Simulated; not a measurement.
# Na: stress in a strained cell

Na is deformed so: zz strain of -3 %. What stress and forces result, by LAPW, PAW and all-electron datasets made for the crystal?

Method: DFT PBE, scalar-relativistic.

### 1 Starting point

Symmetry: P6_3/mmc, No. 194, hexagonal system. The conventional cell has a = 3.767 Å, b = 3.767 Å, c = 6.154 Å, α = 90.00°, β = 90.00°, γ = 120.00°. Na (site symmetry -6m2) has 12 Na at 3.77 Å as nearest neighbours.

Coordinates:

```
Na
1.0
     3.76700    0.00000    0.00000
    -1.88350    3.26232    0.00000
     0.00000    0.00000    6.15400
Na
2
Direct
  0.33333 0.66667 0.25000
  0.66667 0.33333 0.75000
```

Atoms are numbered in the order of the input: Na1, Na2.

### 2 The deformed structure

Space group P6_3/mmc before, P6_3/mmc after.

### 3 Full-potential LAPW

input.yaml

```yaml
crystal:
  lattice:
    - [3.7670009976, 0.0, 0.0]
    - [-1.8835004988, 3.26231856, 0.0]
    - [0.0, 0.0, 5.96938]
  atoms:
    - { symbol: Na, position: [0.3333333333, 0.6666666667, 0.25] }
    - { symbol: Na, position: [0.6666666667, 0.3333333333, 0.75] }
kpoints:
  mp_grid: { grid: [13, 13, 7] }
  band_path:
    path:
      - [0.0, 0.0, 0.0]
      - [0.5, 0.0, 0.0]
      - [0.3333333333, 0.3333333333, 0.0]
      - [0.0, 0.0, 0.0]
      - [0.0, 0.0, 0.5]
      - [0.5, 0.0, 0.5]
      - [0.3333333333, 0.3333333333, 0.5]
      - [0.0, 0.0, 0.5]
      - [0.5, 0.0, 0.5]
    npoints: 5
scf:
  occupations: { method: fermi_dirac, width: 0.05 }
hamiltonian:
  xc: pbe
  pseudopotentials: { kind: all_electron, lapw: { basis_error: 0.00025 } }
output:
  forces: true
  stress: true
  eigenvalues: true
```

On the command line:

```console
$ dft run input.yaml --threads 1 --pin off --max-ram 3072MiB --backend cpu --events-out ev --progress --plain --runs-dir out
```

Output, cut to the lines that bear on the results:

```text
LAPW: plane waves up to 4.968 Å⁻¹, error target 2.5e-4 eV per atom; small_component_spin mean_spin; Na in spheres of 1.847 Å, 9 of its electrons in bands, Dirac shells []
[...]
Pseudopotentials: kind: all_electron
Pseudopotential: Na, LAPW, valence charge 9, Koelling and Harmon's equation, gaussian nucleus
Functional definition: PBE
[...]
Crystal: 2 atoms, lattice volume = 73.359 Å³
Basis set: ecut = 94.02315436921602 eV, 135 PW (Γ), exchange–correlation at level 2
Bands: 13, of which v1, the nominal top of the filled ones, is band 9 counted from 1 (8 counted from 0)
Symmetry: 24 space group operations
Space group: P63/mmc (ITA 194), of the structure as read, at distance tolerance 4.2e-5 Å
k-points: 84 of 1183
[...]
SCF iter   1: F=—  HF=-8840.148750 eV  |F-HF|=—  |Δ(HF+E_count)|=         —  Δρ=1.88e-3  dr2=3.38e-3  ethr=1.88e-5  ⟨swp⟩=4.2  Hψ=8624  notcnv=0
[...]
SCF iter   7: F=-8840.147418 eV  HF=-8840.147418 eV  |F-HF|=4.69e-9  |Δ(HF+E_count)|=   1.53e-7  Δρ=3.42e-6  dr2=1.61e-8  ethr=1.44e-9  ⟨swp⟩=2.9  Hψ=3344  notcnv=0
[...]
NSCF: frozen V_eff on 41 k-points
SCF converged after 7 iterations
Free energy (F): -8840.147418 eV
[...]
E sigma→0 (E₀):  -8840.143212 eV
Entropy (-TS):   -0.008411 eV (-4.206 meV/atom)
Fermi energy:    1.631755 eV
[...]
--- Forces (eV/Å), atoms counted from 1 ---
  atom   1  Na     0.00000000     0.00000000     0.00000000
  atom   2  Na     0.00000000    -0.00000000     0.00000000
[...]
--- Stress (GPa, compression-positive) ---
       -0.019958       0.000000       0.000000
        0.000000      -0.019958       0.000000
        0.000000       0.000000       0.341005
  P = ⅓ Tr σ = 0.1004 GPa (1.004 kbar)
--- Band table (eV; the first three rows and the last of 84) ---
  k-point 0: bands = ["-51.3511", "-51.3489", "-23.2953", "-23.2618", "-23.2618", "-23.2561", "-23.2558", "-23.2558", "-1.6610", "2.3317", "2.7911", "11.4298", "11.4298"]
[...]
```

It took 5.2 s on 1 thread of Intel Xeon Platinum 8488C (Sapphire Rapids), shared host; peak memory 0.31 GiB.

This run gives: pressure 0.10 GPa; no gap.

### 4 PAW with frozen cores

input.yaml

```yaml
crystal:
  lattice:
    - [3.7670009976, 0.0, 0.0]
    - [-1.8835004988, 3.26231856, 0.0]
    - [0.0, 0.0, 5.96938]
  atoms:
    - { symbol: Na, position: [0.3333333333, 0.6666666667, 0.25] }
    - { symbol: Na, position: [0.6666666667, 0.3333333333, 0.75] }
kpoints:
  mp_grid: { grid: [13, 13, 7] }
scf:
  occupations: { method: fermi_dirac, width: 0.05 }
hamiltonian:
  xc: pbe
  pseudopotentials: { kind: paw }
output:
  forces: true
  stress: true
  eigenvalues: true
  efg: { contact_densities: true }
```

On the command line:

```console
$ dft run input.yaml --threads 1 --pin off --max-ram 3072MiB --backend cpu --events-out ev --progress --plain --runs-dir out
```

Output, cut to the lines that bear on the results:

```text
[...]
Pseudopotentials: kind: paw
Pseudopotential: Na, paw, valence charge 9, recommended cutoff 420 eV (normal)
[... 1 set-up line as earlier in the session ...]
[...]
Crystal: 2 atoms, lattice volume = 73.359 Å³
Basis set: ecut = 420 eV, 1423 PW (Γ), exchange–correlation on 54×54×80 points (8 copies of the dense FFT grid, shifted against one another)
Bands: 13, of which v1, the nominal top of the filled ones, is band 9 counted from 1 (8 counted from 0)
[... 2 set-up lines as earlier in the session ...]
k-points: 84 of 1183
[...]
SCF iter   1: F=—  HF=-2972.833760 eV  |F-HF|=—  |Δ(HF+E_count)|=         —  Δρ=5.51e-4  dr2=1.27e-4  ethr=1.77e-3  ⟨swp⟩=4.2  Hψ=5561  notcnv=0
[...]
Fermi energy:    1.779393 eV
[...]
--- Forces (eV/Å), atoms counted from 1 ---
  atom   1  Na     0.00000000     0.00000000     0.00000000
  atom   2  Na    -0.00000000    -0.00000000     0.00000000
[...]
--- Stress (GPa, compression-positive) ---
       -0.030227       0.000000       0.000000
       -0.000000      -0.030227       0.000000
        0.000000       0.000000       0.330588
  P = ⅓ Tr σ = 0.0900 GPa (0.900 kbar)
--- PAW observables at the nuclei: V_zz in 10²¹ V/m², potentials from the cell's mean, atoms counted from 1 ---
  atom   1  Na V_zz =    +0.017604   η = 0.0000   by run symmetry: allowed
            electrostatic potential = -971.579410 V   contact ρ = 5906.852062 e/Å³
  atom   2  Na V_zz =    +0.017604   η = 0.0000   by run symmetry: allowed
            electrostatic potential = -971.579410 V   contact ρ = 5906.852062 e/Å³
--- Band table (eV; the first three rows and the last of 84) ---
  k-point 0: bands = ["-51.1992", "-51.1970", "-23.1427", "-23.1092", "-23.1092", "-23.1034", "-23.1032", "-23.1032", "-1.5127", "2.4786", "2.9393", "11.5776", "11.5776"]
[...]
```

Run time: 2.3 s. Hardware: 1 thread of Intel Xeon Platinum 8488C (Sapphire Rapids), shared host; peak memory 0.39 GiB.

In short: pressure 0.09 GPa; no gap.

### 5 Datasets made for this crystal

input.yaml, as its differences from that of step 4:

```diff
@@ -14,3 +14,3 @@
   xc: pbe
-  pseudopotentials: { kind: paw }
+  pseudopotentials: { kind: all_electron, datasets: crystal }
 output:
```

On the command line:

```console
$ dft run input.yaml --threads 1 --pin off --max-ram 3072MiB --backend cpu --events-out ev --progress --plain --runs-dir out
```

Output, cut to the lines that bear on the results:

```text
[...]
[... 1 set-up line as earlier in the session ...]
Pseudopotential: Na, paw, valence charge 9, recommended cutoff 160 eV (normal), Koelling and Harmon's equation, gaussian nucleus
[... 1 set-up line as earlier in the session ...]
[...]
Crystal: 2 atoms, lattice volume = 73.359 Å³
Basis set: ecut = 160 eV, 313 PW (Γ), exchange–correlation on 32×32×50 points (8 copies of the dense FFT grid, shifted against one another)
Bands: 13, of which v1, the nominal top of the filled ones, is band 9 counted from 1 (8 counted from 0)
[... 2 set-up lines as earlier in the session ...]
k-points: 84 of 1183
[...]
SCF iter   1: F=—  HF=-8840.160552 eV  |F-HF|=—  |Δ(HF+E_count)|=         —  Δρ=3.60e-3  dr2=1.91e-2  ethr=1.08e-4  ⟨swp⟩=5.7  Hψ=7602  notcnv=0
[...]
--- Forces (eV/Å), atoms counted from 1 ---
  atom   1  Na     0.00000000     0.00000000     0.00000000
  atom   2  Na    -0.00000000    -0.00000000     0.00000000
[...]
--- Stress (GPa, compression-positive) ---
       -0.020382       0.000000       0.000000
       -0.000000      -0.020382       0.000000
        0.000000       0.000000       0.340729
  P = ⅓ Tr σ = 0.1000 GPa (1.000 kbar)
--- PAW observables at the nuclei: V_zz in 10²¹ V/m², potentials from the cell's mean, atoms counted from 1 ---
  atom   1  Na V_zz =    +0.016210   η = 0.0000   by run symmetry: allowed
            electrostatic potential = -971.545098 V   contact ρ = 5909.690440 e/Å³
  atom   2  Na V_zz =    +0.016210   η = 0.0000   by run symmetry: allowed
            electrostatic potential = -971.545098 V   contact ρ = 5909.690440 e/Å³
--- Band table (eV; the first three rows and the last of 84) ---
  k-point 0: bands = ["-51.3514", "-51.3492", "-23.2956", "-23.2622", "-23.2622", "-23.2564", "-23.2562", "-23.2562", "-1.6610", "2.3318", "2.7911"]
[...]
```

Run time: 4.9 s. Hardware: 1 thread of Intel Xeon Platinum 8488C (Sapphire Rapids), shared host; peak memory 0.37 GiB.

In short: pressure 0.10 GPa; no gap.

### 6 Stress and forces compared

Stress (GPa, compression positive):

```tsv
method	xx	yy	zz	yz	xz	xy
LAPW	-0.02	-0.02	0.34	0.00	0.00	0.00
PAW	-0.03	-0.03	0.33	0.00	0.00	0.00
crystal datasets	-0.02	-0.02	0.34	0.00	0.00	0.00
```

| method | pressure (GPa) | Vzz Na1 (10²¹ V/m²) | SCF cycles, all passes |
| --- | --- | --- | --- |
| LAPW | 0.10 | – | 7 |
| PAW | 0.09 | 0.02 | 6 |
| crystal datasets | 0.10 | 0.02 | 8 |

### 7 Outcome

| quantity | value |
| --- | --- |
| pressure | LAPW 0.10, PAW 0.09, crystal datasets 0.10 GPa |
| largest shear or deviatoric stress (LAPW) | 0.24 GPa |

**Reading.** The largest part of the stress beyond the pressure is 0.24 GPa in size, in the zz component; the atoms are carried along and not relaxed. No run of the undeformed cell stands beside it, so the pressure holds what the given cell had before the change. PAW: stress within 0.01 GPa of LAPW. Crystal datasets: stress within 0.01 GPa of LAPW.
